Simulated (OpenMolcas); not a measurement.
# Rh²⁺ among point charges: CASSCF and CASPT2 levels and susceptibility

Aim: the splitting of the states of Rh²⁺ in the field of 5 point charges, its lowest levels with spin-orbit coupling and its magnetic susceptibility.

The numbers are computed with OpenMolcas 26.06 (state-averaged CASSCF and CASPT2, spin-orbit coupling by RASSI with atomic mean-field integrals), except any that are marked as measured or tabulated.

## (1) What is computed

* Species: Rh²⁺ (rhodium, Z = 45, 43 electrons)
* Basis: ANO-RCC-VDZP [6s5p3d1f], 43 functions
* Scalar Hamiltonian: DKH2, point nucleus
* Inactive shells: 1s 2s 2p 3s 3p 3d 4s 4p
* Active space: 7 electrons in 5 orbitals (4d)
* Some configurations of this space: 4d⁷
* Orbitals: optimised for each spin and parity, averaged over all roots

Outer shells as boxes (Hund's rule):

4d7
```
4d [↑↓][↑↓][↑ ][↑ ][↑ ]
```

The ion sits among 5 point charges of -2 e arranged as a trigonal bipyramid (D3h), 2.24 Å from the ion, with the axial distance 2.128 Å.

Each step is its own input file, run in one work folder so that later steps find the files of earlier ones. Labels, J, g values, rates, χT and fits are worked out afterwards by a script from the matrices that RASSI stores.

## (2) Basis and integrals

a.inp

```
&GATEWAY
Coord
1

Rh 0.0 0.0 0.0
Basis=ANO-RCC-VDZP
Group=NoSym
NoMove
AngMom=0.0 0.0 0.0
AMFI
XField
5 Angstrom 0
2.240000 0.000000 0.000000 -2.000000
-1.120000 1.939897 0.000000 -2.000000
-1.120000 -1.939897 0.000000 -2.000000
0.000000 0.000000 2.128000 -2.000000
0.000000 0.000000 -2.128000 -2.000000
&SEWARD
```

Output:

```text
Basis set label: RH.ANO-RCC...6S5P3D1F.

      Electronic valence basis set:
      ------------------
      Associated Effective Charge  45.000000 au
      Associated Actual Charge     45.000000 au
      Nuclear Model: Point charge

      Shell  nPrim  nBasis  Cartesian Spherical Contaminant
         s      21       6        X
         p      18       5        X
         d      13       3                 X
         f       6       1                 X
                  Relativistic Douglas-Kroll-Hess integrals:
                    - DKH order of Hamiltonian: 2
                    - DKH order of Properties : 0
                  Atomic mean-field integrals
```

## (3) CASSCF: quartets, 10 roots

a.inp

```
&RASSCF
FileOrb=start.orb
Symmetry=1
Spin=4
nActEl=7 0 0
Inactive=18
Ras2=5
CIRoot=10 10 1
SDav=10
CIMx=300
Iter=120 100
PrWF=0.3
OrbListing=Nothing
MaxOrb=0
>>> COPY $Project.JobIph JOB001
```

start.orb holds the contracted functions of the basis, ordered by shell, or the orbitals of the step before.

Output, cut to the lines that bear on the results:

```text
[...]
      Number of active orbitals                  5
[...]
      Spin quantum number                      1.5
[...]
      Active orbitals                            5
[...]
      Number of CSFs                            10
      Number of root(s) required                10
[...]
      Convergence after 16 iterations
[...]
      Natural orbitals and occupation numbers for root  1
      sym 1:   1.500000   1.500000   1.000000   1.500000   1.500000
      Natural orbitals and occupation numbers for root  2
      sym 1:   1.500000   1.500000   1.000000   1.500000   1.500000
      Natural orbitals and occupation numbers for root  3
      sym 1:   1.340345   1.659655   1.000000   1.659655   1.340345
::    RASSCF root number  1 Total energy:  -4784.47908663
::    RASSCF root number  2 Total energy:  -4784.47886730
::    RASSCF root number  3 Total energy:  -4784.47469595
[...]
::    RASSCF root number  7 Total energy:  -4784.44217208
::    RASSCF root number  8 Total energy:  -4784.42490249
::    RASSCF root number  9 Total energy:  -4784.38396831
::    RASSCF root number 10 Total energy:  -4784.38396831
```

## (4) Reference wave functions, doublets, 40 roots

a.inp

```
&RASSCF
FileOrb=start.orb
Symmetry=1
Spin=2
nActEl=7 0 0
Inactive=18
Ras2=5
CIRoot=40 40 1
SDav=40
CIMx=300
Iter=120 100
PrWF=0.3
OrbListing=Nothing
MaxOrb=0
>>> COPY $Project.JobIph JOB002
```

Output, cut to the lines that bear on the results:

```text
[...]
      Number of active orbitals                  5
[...]
      Spin quantum number                      0.5
[...]
      Active orbitals                            5
[...]
      Number of CSFs                            40
      Number of root(s) required                40
[...]
      Convergence after 12 iterations
[...]
      Natural orbitals and occupation numbers for root  1
      sym 1:   1.957227   1.956363   0.136843   1.931269   1.018299
      Natural orbitals and occupation numbers for root  2
      sym 1:   1.018232   1.957227   0.136877   1.956363   1.931302
      Natural orbitals and occupation numbers for root  3
      sym 1:   1.776291   1.707219   0.557957   1.223063   1.735470
::    RASSCF root number  1 Total energy:  -4784.43248787
::    RASSCF root number  2 Total energy:  -4784.43248786
::    RASSCF root number  3 Total energy:  -4784.41748998
[...]
::    RASSCF root number 27 Total energy:  -4784.34915599
::    RASSCF root number 28 Total energy:  -4784.34915599
::    RASSCF root number 29 Total energy:  -4784.32436837
::    RASSCF root number 30 Total energy:  -4784.31482450
```

## (5) State interaction with spin-orbit coupling

a.inp

```
&RASSI
NrOfJobIphs=2 10 40
1 2 3 4 5 6 7 8 9 10
1 2 3 4 5 6 7 8 9 10 11 12 13 14 15 16 17 18 19 20 21 22 23 24 25 26 27
28 29 30 31 32 33 34 35 36 37 38 39 40
IphNames
JOB001
JOB002
EJob
SpinOrbit
DIPRint=1.0
SOCoupling=1000.0
Subsets=2
Property=9
'ANGMOM' 1 'ANGMOM' 2 'ANGMOM' 3 'MLTPL  1' 1 'MLTPL  1' 2 'MLTPL  1' 3
'AMFI' 1 'AMFI' 2 'AMFI' 3
SOProperty=3
'ANGMOM' 1 'ANGMOM' 2 'ANGMOM' 3
```

Output:

```text
SPIN-FREE ENERGIES:
  (Shifted by EMIN (a.u.) =      -4784.4790866343)

 SF State       Relative EMIN(au)   Rel lowest level(eV)    D:o, cm**(-1)      L_eff

     1             0.0000000000        0.0000000000              0.0000         3.0
     2             0.0002193300        0.0059682728             48.1374         3.0
     3             0.0043906882        0.1194767129            963.6447         2.9
     4             0.0116163124        0.3160959621           2549.4859         2.8
     5             0.0116163124        0.3160959621           2549.4859         2.8
     6             0.0369145584        1.0044963080           8101.8091         3.0
     7             0.0369145584        1.0044963080           8101.8091         3.0
    11             0.0465987693        1.2680171103          10227.2477         3.9
    12             0.0465987693        1.2680171103          10227.2477         3.9
     8             0.0541841439        1.4744256685          11892.0450         1.1
    13             0.0615966514        1.6761302724          13518.9024         4.2
    14             0.0615966514        1.6761302724          13518.9024         4.2
    15             0.0715184518        1.9461162155          15696.4858         4.1
    16             0.0717792779        1.9532136562          15753.7306         4.2
    17             0.0734642270        1.9990634575          16123.5341         3.9
    18             0.0753942357        2.0515816685          16547.1221         2.7
    19             0.0753942357        2.0515816685          16547.1221         2.7
    20             0.0813719248        2.2142428764          17859.0732         4.5
    21             0.0835112891        2.2724579426          18328.6094         4.2
    22             0.0835112891        2.2724579426          18328.6094         4.2
    23             0.0932946294        2.5386761950          20475.8044         4.7
    24             0.0933229261        2.5394461879          20482.0148         4.7
    25             0.0934957879        2.5441499977          20519.9536         4.1
    26             0.0934957879        2.5441499977          20519.9536         4.1
    10             0.0951183217        2.5883013912          20876.0586         1.2
     9             0.0951183217        2.5883013912          20876.0586         1.2
    27             0.1083776172        2.9491052029          23786.1376         3.3
    28             0.1083776172        2.9491052029          23786.1376         3.3
    29             0.1105429943        3.0080281138          24261.3829         2.9
    30             0.1105429943        3.0080281138          24261.3829         2.9
    31             0.1110421550        3.0216109698          24370.9360         4.7
    32             0.1110421550        3.0216109698          24370.9360         4.7
    33             0.1121641458        3.0521418934          24617.1845         3.3
    34             0.1121641464        3.0521419100          24617.1847         3.3
    35             0.1132822314        3.0825665522          24862.5760         1.9
    36             0.1172572035        3.1907310553          25734.9815         2.2
    37             0.1299306480        3.5355930476          28516.4811         4.9
    38             0.1299306480        3.5355930476          28516.4811         4.9
    39             0.1547182679        4.2100985482          33956.7348         3.1
    40             0.1642621295        4.4698002510          36051.3703         2.8
Eigenvalues of complex Hamiltonian:
   -----------------------------------
  (Shifted by EMIN (a.u.) =      -4784.4790866343)

 SO State       Relative EMIN(au)   Rel lowest level(eV)    D:o, cm**(-1)     J-value

     1            -0.0094683522        0.0000000000              0.0000         1.7
     2            -0.0094683522        0.0000000000              0.0000         1.7
     3            -0.0039973470        0.1488736360           1200.7469         2.3
     4            -0.0039973470        0.1488736360           1200.7469         2.3
     5            -0.0021401260        0.1994111935           1608.3597         4.3
     6            -0.0021401260        0.1994111935           1608.3597         4.3
     7            -0.0004326917        0.2458728467           1983.0982         3.9
     8            -0.0004326917        0.2458728467           1983.0982         3.9
     9             0.0008790598        0.2815674257           2270.9944         2.6
    10             0.0008790598        0.2815674257           2270.9944         2.6
    11             0.0063835792        0.4313530291           3479.0968         2.0
    12             0.0063835792        0.4313530291           3479.0968         2.0
    13             0.0066994287        0.4399477308           3548.4178         3.0
    14             0.0066994287        0.4399477308           3548.4178         3.0
    15             0.0122856785        0.5919573320           4774.4579         2.6
    16             0.0122856785        0.5919573320           4774.4579         2.6
    17             0.0123770589        0.5944439206           4794.5136         3.2
    18             0.0123770589        0.5944439206           4794.5136         3.2
    19             0.0172025307        0.7257516966           5853.5822         2.0
    20             0.0172025307        0.7257516966           5853.5822         2.0
    21             0.0303147971        1.0825546412           8731.3920         2.4
    22             0.0303147971        1.0825546412           8731.3920         2.4
    23             0.0355687902        1.2255230762           9884.5102         2.4
    24             0.0355687902        1.2255230762           9884.5102         2.4
    25             0.0393726623        1.3290317113          10719.3637         2.4
    26             0.0393726623        1.3290317113          10719.3637         2.4
    27             0.0419220891        1.3984051470          11278.8982         2.4
    28             0.0419220891        1.3984051470          11278.8982         2.4
    29             0.0422684784        1.4078308801          11354.9218         3.6
    30             0.0422684784        1.4078308801          11354.9218         3.6
    31             0.0476610366        1.5545698660          12538.4516         3.0
    32             0.0476610366        1.5545698660          12538.4516         3.0
    33             0.0522058072        1.6782393726          13535.9134         2.1
    34             0.0522058072        1.6782393726          13535.9134         2.1
    35             0.0530290512        1.7006409824          13716.5946         2.7
    36             0.0530290512        1.7006409824          13716.5946         2.7
    37             0.0591524128        1.8672661406          15060.5171         3.8
    38             0.0591524128        1.8672661406          15060.5171         3.8
    39             0.0642544590        2.0060998919          16180.2868         4.2
    40             0.0642544590        2.0060998919          16180.2868         4.2
    41             0.0658208066        2.0487223802          16524.0604         3.2
Weights of the five most important spin-orbit-free states for each spin-orbit state.

 SO State  Total energy (au)           Spin-free states, spin, and weights
 -------------------------------------------------------------------------------------------------------
    1        -0.009468       1 1.5  0.5021    2 1.5  0.4882   22 0.5  0.0038   21 0.5  0.0038   32 0.5  0.0010
    2        -0.009468       1 1.5  0.5021    2 1.5  0.4882   22 0.5  0.0038   21 0.5  0.0038   32 0.5  0.0010
    3        -0.003997       1 1.5  0.5073    2 1.5  0.4656    6 1.5  0.0093    7 1.5  0.0093   15 0.5  0.0023
    4        -0.003997       1 1.5  0.5073    2 1.5  0.4656    6 1.5  0.0093    7 1.5  0.0093   15 0.5  0.0023
    5        -0.002140       3 1.5  0.7040    5 1.5  0.1386    4 1.5  0.1386   17 0.5  0.0094    7 1.5  0.0016
    6        -0.002140       3 1.5  0.7040    5 1.5  0.1386    4 1.5  0.1386   17 0.5  0.0094    7 1.5  0.0016
    7        -0.000433       3 1.5  0.6639    4 1.5  0.1470    5 1.5  0.1470   13 0.5  0.0059   14 0.5  0.0059
    8        -0.000433       3 1.5  0.6639    4 1.5  0.1470    5 1.5  0.1470   13 0.5  0.0059   14 0.5  0.0059
    9         0.000879       2 1.5  0.4544    1 1.5  0.4145    4 1.5  0.0347    5 1.5  0.0347    7 1.5  0.0173
   10         0.000879       2 1.5  0.4544    1 1.5  0.4145    4 1.5  0.0347    5 1.5  0.0347    7 1.5  0.0173
   11         0.006384       2 1.5  0.4612    1 1.5  0.4478    3 1.5  0.0392   11 0.5  0.0107   12 0.5  0.0107
   12         0.006384       2 1.5  0.4612    1 1.5  0.4478    3 1.5  0.0392   11 0.5  0.0107   12 0.5  0.0107
```

These steps: 18 s of run time, 1 thread, shared host.

Spin-free states, with their symmetry labels:

| state | degeneracy | E (cm-1) | free-ion L (%) |
| --- | --- | --- | --- |
| 4A1 | 1 | 0 | F (100) |
| 4A2 | 1 | 48 | F (100) |
| 4A2 | 1 | 964 | F (98) |
| 4E | 2 | 2549 | F (91) |
| 4E | 2 | 8102 | F (100) |
| 2E | 2 | 10227 | G (55) |
| 4A2 | 1 | 11892 | P (98) |
| 2E | 2 | 13519 | G (45) |
| 2A2 | 1 | 15696 | G (81) |
| 2A1 | 1 | 15754 | G (79) |
| 2A1 | 1 | 16124 | G (92) |
| 2E | 2 | 16547 | P (51) |
| 2A2 | 1 | 17859 | H (82) |
| 2E | 2 | 18329 | G (75) |
| 2A1 | 1 | 20476 | H (75) |
| 2A2 | 1 | 20482 | H (78) |
| 2E | 2 | 20520 | H (56) |
| 4E | 2 | 20876 | P (91) |
| 2E | 2 | 23786 | H (32) |
| 2E | 2 | 24261 | D (59) |
| 2E | 2 | 24371 | H (74) |
| 2E | 2 | 24617 | D (47) |
| 2A2 | 1 | 24863 | P (85) |
| 2A1 | 1 | 25735 | D (94) |

With spin-orbit coupling:

| E (cm-1) | Degeneracy | Label | 2S+1 | g |
| --- | --- | --- | --- | --- |
| 0.0 | 2 | E3/2 | 4 | 0.00 0.00 11.92 |
| 1201 | 2 | E1/2 | 4 | 0.19 0.19 7.96 |
| 1608 | 2 | E1/2 | 4 | 1.79 6.33 6.33 |
| 1983 | 2 | E3/2 | 4 | 0.00 0.00 5.24 |
| 2271 | 2 | E1/2 | 4 | 0.19 0.19 4.32 |
| 3479 | 2 | E3/2 | 4 | 0.00 0.00 0.28 |
| 3548 | 2 | E1/2 | 4 | 0.00 0.00 7.47 |
| 4774 | 2 | E3/2 | 4 | 0.00 0.00 4.33 |
| 4795 | 2 | E1/2 | 4 | 1.49 4.44 4.44 |
| 5854 | 2 | E1/2 | 4 | 2.17 2.17 2.66 |
| 8731 | 2 | E1/2 | 4 | 0.01 0.01 9.82 |
| 9885 | 2 | E1/2 | 4 | 0.01 0.01 5.95 |
| 10719 | 2 | E3/2 | 4 | 0.00 0.00 2.01 |
| 11279 | 2 | E1/2 | 4 | 0.06 0.06 1.95 |
| 11355 | 2 | E1/2 | 2 | 0.04 0.04 5.96 |
| 12538 | 2 | E3/2 | 2 | 0.00 0.00 3.73 |
| 13536 | 2 | E1/2 | 4 | 1.88 3.92 3.92 |
| 13717 | 2 | E3/2 | 4 | 0.00 0.00 4.38 |
| 15061 | 2 | E3/2 | 2 | 0.00 0.00 3.62 |
| 16180 | 2 | E1/2 | 2 | 0.18 2.26 2.26 |
| 16524 | 2 | E1/2 | 2 | 0.00 0.00 7.84 |
| 17363 | 2 | E1/2 | 2 | 1.50 4.40 4.40 |
| 18842 | 2 | E1/2 | 2 | 0.49 2.29 2.29 |
| 18911 | 2 | E1/2 | 2 | 0.08 0.08 4.04 |

The table of states holds 24 of 33 computed; the rest, higher up, is left out. Labels of spin-orbit levels are those of the rotation subgroup (D3 for D3h). Principal g values are given for doublets only; a zero marks a field direction without first-order Zeeman splitting.

Powder χT (cm³ K/mol): 4.44 at 2 K, 4.45 at 5 K, 4.45 at 10 K, 4.46 at 20 K, 4.49 at 50 K, 4.55 at 100 K, 4.60 at 150 K, 4.65 at 200 K, 4.70 at 250 K, 4.75 at 300 K.

[end of part 1 of 2]

Cost: of two timed runs behind this, the shorter took 7.7 s of wall time and the longer 18 s, on one thread (processor not recorded).
